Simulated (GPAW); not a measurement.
# HfB: relaxation of cell and atoms with BLYP

The system is HfB.

```
Hf B
1.0
     0.00000    2.31000    2.31000
     2.31000    0.00000    2.31000
     2.31000    2.31000    0.00000
Hf B
1 1
Direct
  0.50000 0.50000 0.50000
  0.00000 0.00000 0.00000
```

```json
{"Program": "GPAW 26.7.0", "Task": "relaxation of cell and atoms", "Functional": "BLYP", "Potentials or basis": "PAW data sets generated in the run's folder for this functional", "Cutoff": "800 eV", "Basis": "pw", "k mesh": "10 × 10 × 10", "Occupations": "fermi-dirac, width 0.05 eV", "Spin": "no spin polarisation", "Eigensolver": "davidson", "Maxiter": "150", "Optimizer": "BFGS", "Fmax": "0.02 eV/Å", "Max steps": "60", "Convergence": "density=1e-05 forces=0.0001"}
```

```yaml
Relaxed_volume: 14.62 Å³/atom
Relaxed_cell: a = 3.458 Å, b = 3.458 Å, c = 3.458 Å, α = 60.00°, β = 60.00°, γ = 60.00°
Space_group_after_relaxing_to_0.05_Å: Fm-3m (No. 225)
Energy_gained_by_relaxing: 237.5 meV/atom
Ionic_steps: 5
Pressure_after_relaxing: 0.0 GPa
Band_gap_on_the_k_mesh: none (metal or under the smearing width)
```

Step by step:
```tsv
step	energy change (eV)	largest force (eV/Å)	pressure (GPa)	volume (Å³)
1	0.0000	0.0000	37.83	24.65
2	-0.2896	0.0000	21.29	26.24
3	-0.4711	0.0000	2.49	28.80
4	-0.4748	0.0000	0.23	29.20
5	-0.4749	0.0000	0.00	29.24
```

Final structure:
```
Hf B
1.0
     0.00000    2.44515    2.44515
     2.44515    0.00000    2.44515
     2.44515    2.44515    0.00000
Hf B
1 1
Direct
  0.50000 0.50000 0.50000
  0.00000 0.00000 0.00000
```

Levels at points of the mesh, in eV from the Fermi level:
| k point | band 6 | band 7 | band 8 | band 9 | band 10 | band 11 |
| --- | --- | --- | --- | --- | --- | --- |
| (0.00, 0.00, 0.00) | 2.00 | 2.00 | 2.00 | 3.44 | 3.44 | 3.44 |
| (0.50, 0.50, 0.00) | -1.15 | -0.58 | 1.87 | 1.87 | 5.04 | 6.31 |
| (0.50, 0.50, 0.50) | -4.35 | -1.12 | -1.12 | 5.29 | 5.29 | 6.09 |

It took 120 s on 1 thread of Arm Neoverse V1 (shared host), peak memory 0.26 GiB.

Caveat: the real-space grid changes only in steps as the cell moves; the volume moved by over 15 % at a fixed basis, so the end points are rough. Zero-point motion and thermal expansion aren't in these numbers.
